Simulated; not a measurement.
# BBrFH3Si: reading failed and doubtful runs

3 inputs were typed for BBrFH3Si. Each is run as it stands; the log then has to tell whether the result can be used.

Program: an electronic-structure code, Gaussian basis. Level of theory: the settings change from run to run. These are calculated values, not measurements.

**1. The molecule**

The structure was relaxed beforehand with PBE0-D4 in a triple-zeta def2 set.

SMILES `B[SiH](F)Br`, 7 atoms, charge 0, spin multiplicity 1.

Atoms are counted from 1 here; the program's logs count them from 0.

Bond lengths: B1–Si2 1.951 Å, B1–H5 1.193 Å, B1–H6 1.192 Å, Si2–F3 1.591 Å, Si2–Br4 2.266 Å, Si2–H7 1.478 Å. Angles: Si2–B1–H5 118.9°, Si2–B1–H6 119.4°, H5–B1–H6 121.3°, B1–Si2–F3 121.0°, B1–Si2–Br4 77.7°, B1–Si2–H7 126.8°, F3–Si2–Br4 110.1°, F3–Si2–H7 106.6°, Br4–Si2–H7 108.3°.

**2. Try 1**

The input, in.yaml:

```yaml
crystal:
  periodic: [true, true, true]
  atoms:
    - {symbol: B, position_ang: [-0.191983, 0.793005, 0.791053]}
    - {symbol: Si, position_ang: [0.484821, -0.343885, -0.642668]}
    - {symbol: F, position_ang: [0.277733, 0.053488, -2.169580]}
    - {symbol: Br, position_ang: [-1.300794, -1.521816, 0.104998]}
    - {symbol: H, position_ang: [0.170005, 0.587708, 1.908654]}
    - {symbol: H, position_ang: [-1.052326, 1.583190, 0.554062]}
    - {symbol: H, position_ang: [1.673844, -1.219790, -0.592217]}
basis:
  gaussian: {orbitals: def2-mTZVP, nuclear_model: gaussian}
total_charge: 1
magnetization: {spin_polarized: true, initial_magnetization: 1}
hamiltonian: {xc: {name: revPBE0}, dispersion: d4}
output: {forces: true}
```

Launch:

```
dft run in.yaml --threads 2 --pin off --events-out ev --progress --plain --max-ram 4352MiB
```

Log:

```text
Error: YAML parse error: error: line 2 column 3: crystal: missing field `lattice` (a structure is typed as `lattice` and `atoms`, a molecule's as `atoms` in Å alone, or read from a run's directory, `checkpoint`)
 --> <input>:2:3
  |
1 | crystal:
2 |   periodic: [true, true, true]
  |   ^ crystal: missing field `lattice` (a structure is typed as `lattice` and `atoms`, a molecule's as `atoms` in Å alone, or read from a run's directory, `checkpoint`)
3 |   atoms:
4 |     - {symbol: B, position_ang: [-0.191983, 0.793005, 0.791053]}
  |
```

Run time: 0.05 s. Hardware: 2 threads of Arm Neoverse V1, shared host.

**Diagnosis.** Refused before any calculation. The molecule is marked periodic without a cell. It also asks for charge 1 and multiplicity 2, another species or state than the molecule above. To mend it, set periodic to false, or give a lattice, and set charge and spin to those of the species named.

**3. Try 2**

The input, in.yaml:

```yaml
crystal:
  periodic: [false, false, false]
  atoms:
    - {symbol: B, position_ang: [-0.191983, 0.793005, 0.791053]}
    - {symbol: Si, position_ang: [0.484821, -0.343885, -0.642668]}
    - {symbol: F, position_ang: [0.277733, 0.053488, -2.169580]}
    - {symbol: Br, position_ang: [-1.300794, -1.521816, 0.104998]}
    - {symbol: H, position_ang: [0.170005, 0.587708, 1.908654]}
    - {symbol: H, position_ang: [-1.052326, 1.583190, 0.554062]}
    - {symbol: H, position_ang: [1.673844, -1.219790, -0.592217]}
basis:
  gaussian: {orbitals: def2-SVPD, final_grid: {core_spheres: 1, valence_spheres: 1, degree: 3}}
hamiltonian: {xc: {name: r2SCAN}}
accuracy: high
output: {forces: true}
```

The command is unchanged.

Log (excerpt; [...] marks lines left out):

```text
Functional definition: r2SCAN
  name "r2SCAN"
  cite "Furness, Kaplan, Ning, Perdew & Sun, J. Phys. Chem. Lett. 11, 8208 (2020) doi:10.1021/acs.jpclett.0c02405"
  cite "Furness, Kaplan, Ning, Perdew & Sun, J. Phys. Chem. Lett. 11, 9248 (2020) doi:10.1021/acs.jpclett.0c03077"
  parent r2scan
[...]
2514 factors; integrals over basis functions are off by at most 4.6e-9 eV
[...]
mean field -81410.20476725 eV, -2991.7698433778 hartree, gradient 2.2e-8 eV, S^2 0.000000; 6 other end points of the search recorded, 0 dependent functions left out
[...]
reference -81410.20476731 eV, -2991.7698433798 hartree; 33, 33 occupied and 99, 99 virtual orbitals, 2514 factors
Total energy: -81410.20476731 eV, -2991.7698433798 hartree
Atom 0 at    -0.191983     0.793005     0.791053 Å, force     2.409878    -2.158464    -4.462671 eV/Å
Atom 1 at     0.484821    -0.343885    -0.642668 Å, force   -15.073238     3.190251    -0.159408 eV/Å
Atom 2 at     0.277733     0.053488    -2.169580 Å, force     0.324305    -4.483754     9.104722 eV/Å
Atom 3 at    -1.300794    -1.521816     0.104998 Å, force    10.752850     6.120181    -7.209948 eV/Å
Atom 4 at     0.170005     0.587708     1.908654 Å, force     0.283858     1.444397     0.729849 eV/Å
Atom 5 at    -1.052326     1.583190     0.554062 Å, force     3.911380    -5.198999    -0.043497 eV/Å
Atom 6 at     1.673844    -1.219790    -0.592217 Å, force    -2.609034     1.086388     2.040952 eV/Å
Dipole moment:    -0.210399    -0.050557     0.406222 e Å
```

Run time: 23 s. Hardware: 2 threads of Arm Neoverse V1, shared host; peak memory 0.43 GiB.

What is wrong: It ended without an error, which proves nothing about the input. The integration grid is far too coarse. Its energy carries the error of the grid. Fix: drop final_grid and take the default grid.

**4. Try 3**

The input, in.yaml:

```yaml
crystal:
  periodic: [false, false, false]
  atoms:
    - {symbol: B, position_ang: [-0.191983, 0.793005, 0.791053]}
    - {symbol: Si, position_ang: [0.484821, -0.343885, -0.642668]}
    - {symbol: F, position_ang: [0.277733, 0.053488, -2.169580]}
    - {symbol: Br, position_ang: [-1.300794, -1.521816, 0.104998]}
    - {symbol: H, position_ang: [0.170005, 0.587708, 1.908654]}
    - {symbol: H, position_ang: [-1.052326, 1.583190, 0.554062]}
    - {symbol: H, position_ang: [1.673844, -1.219790, -0.592217]}
basis:
  gaussian: {orbitals: cc-pVDZ}
magnetization: {spin_polarized: true, initial_magnetization: 1}
hamiltonian: {xc: {name: CAM-B3LYP}, dispersion: d3bjatm}
```

Same command.

Log:

```text
Error: a molecule whose nuclei and cores have a total charge of 66 cannot have a net charge of 0 together with 1 unpaired electrons
```

Run time: 0.05 s. Hardware: 2 threads of Arm Neoverse V1, shared host.

What is wrong: Refused before any calculation. The number of unpaired electrons doesn't fit the electron count. To mend it, make charge and initial_magnetization agree: an even electron count takes an even number of unpaired electrons.

**5. How the tries ended**

```
try               level      ended                                                            cause    time
  1  revPBE0/def2-mTZVP    refused                   the molecule is marked periodic without a cell  0.05 s
  2    r2SCAN/def2-SVPD  converged                           the integration grid is far too coarse    23 s
  3   CAM-B3LYP/cc-pVDZ    refused  the number of unpaired electrons doesn't fit the electron count  0.05 s
```

**Reading.** 2 refused, 1 converged. A refusal costs next to no computing time. The dangerous case is the input that converges on a wrong geometry, charge, spin, basis or grid: often only a look at the input shows it.
